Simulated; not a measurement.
# NiO2: structure and electronic properties

This session takes NiO2 and sets out to find the equilibrium cell and compute bands, density of states and charges.

Program: an electronic-structure code. Level of theory: DFT PBE+U+D3(BJ), scalar-relativistic, plane waves, PAW. These are calculated values, not measurements.

1 further run of the same task is left out (it didn't finish).

## 1. The system as given

Symmetry: R-3m, No. 166, trigonal system. Conventional cell: a = 2.804 Å, b = 2.804 Å, c = 20.923 Å, α = 90.00°, β = 90.00°, γ = 120.00°. Ni (site symmetry -3m) has 6 O at 1.88 Å as nearest neighbours. O (site symmetry 3m) has 3 Ni at 1.88 Å as nearest neighbours.

Structure file:

```
CELL_PARAMETERS angstrom
1.40213 0.80952 6.97429
-1.40213 0.80952 6.97429
0.00000 -1.61904 6.97429
ATOMIC_POSITIONS crystal
Ni 0.00000 0.00000 0.00000
O 0.62121 0.62121 0.62121
O 0.37879 0.37879 0.37879
```

The structure comes from the Materials Project (structure only).

## 2. A first look at the start

input.yaml reads:

```yaml
crystal:
  lattice:
    - [1.4021288975, 0.8095194964, 6.9742947559]
    - [-1.4021288975, 0.8095194964, 6.9742947559]
    - [0.0, -1.6190389929, 6.9742947559]
  atoms:
    - { symbol: Ni, position: [0.0, 0.0, 0.0], spin: 2.0 }
    - { symbol: O, position: [0.621211, 0.621211, 0.621211] }
    - { symbol: O, position: [0.378789, 0.378789, 0.378789] }
basis:
  ecutwfc: 420
kpoints:
  mp_grid: { grid: [9, 9, 9] }
hamiltonian:
  xc: pbe
  dispersion: d3bj
  hubbard: { sites: [{ species: Ni, l: d, u_eff: 6.2 }] }
scf:
  occupations: { method: gaussian, width: 0.1 }
  lower_state_search: "off"
output:
  forces: true
  stress: true
  eigenvalues: true
  populations: true
magnetization:
  spin_polarized: true
```

Launch:

```console
$ dft run input.yaml --threads 1 --pin off --max-ram 2560MiB --backend cpu --events-out ev --progress --plain --runs-dir out
```

The program printed, shortened:

```text
[...]
SCF converged after 23 iterations
Magnetization: 0.0000 μB (15.0000 up, 15.0000 down)
Absolute magnetization: 0.0002 μB (∫|ρ↑−ρ↓|, with the PAW one-centre terms)
Spin contamination: 0.0000 ħ² per cell (⟨S²⟩ above its minimum at these occupations)
Per-site moments (μB) at R_I (Å): [(-9.305033225797382e-5, 0.7745569664072047), (4.291591007775218e-5, 0.7745569664072054), (4.2915910077700305e-5, 0.7745569664072047)]
Free energy (F): -6968.867547 eV
[...]
E sigma→0 (E₀):  -6968.867547 eV
Fermi energy:    2.226333 eV
[...]
--- Forces (eV/Å), atoms counted from 1 ---
  atom   1  Ni     0.00000000     0.00000000     0.00000000
  atom   2  O      0.00000000     0.00000000    -0.15684665
  atom   3  O      0.00000000    -0.00000000     0.15684665
[...]
--- Stress (GPa, compression-positive) ---
        0.610194       0.000000       0.000000
        0.000000       0.610194       0.000000
        0.000000       0.000000       0.595356
  P = ⅓ Tr σ = 0.6052 GPa (6.052 kbar)
--- Band table (eV; the first three rows and the last of 170) ---
  k-point 0 ↑: bands = ["-101.8053", "-62.2514", "-62.2514", "-61.9582", "-17.4207", "-15.1553", "-4.7168", "-4.0488", "-4.0488", "-2.1232", "-2.1232", "0.4519", "0.7183", "1.0168", "1.0168", "4.2493", "4.2493", "8.8099", "12.3347", "12.4502"]
[...]
Occupation matrices written to <dir>
--- Löwdin populations: 3 sites ---
  site symbol       q [e]    m [muB]
     0     Ni     16.7581    -0.0001
     1      O      6.5642     0.0000
     2      O      6.5642     0.0000
  spilling = 0.003780 (of n_electrons = 30.000000)
```

Run time: 13 s. Hardware: 1 thread of Intel Xeon 6975P-C (Granite Rapids), shared host; peak memory 0.49 GiB.

Site by site:

| atom | Löwdin electrons |
| --- | --- |
| Ni1 | 16.76 |
| O2 | 6.56 |
| O3 | 6.56 |

Read-out: pressure 0.6 GPa, largest force 0.16 eV/Å, gap on this mesh 1.95 eV. The gap decides the next run's mesh: 12×12×12 points and a smearing of 0.02 eV.

[end of part 1 of 4]
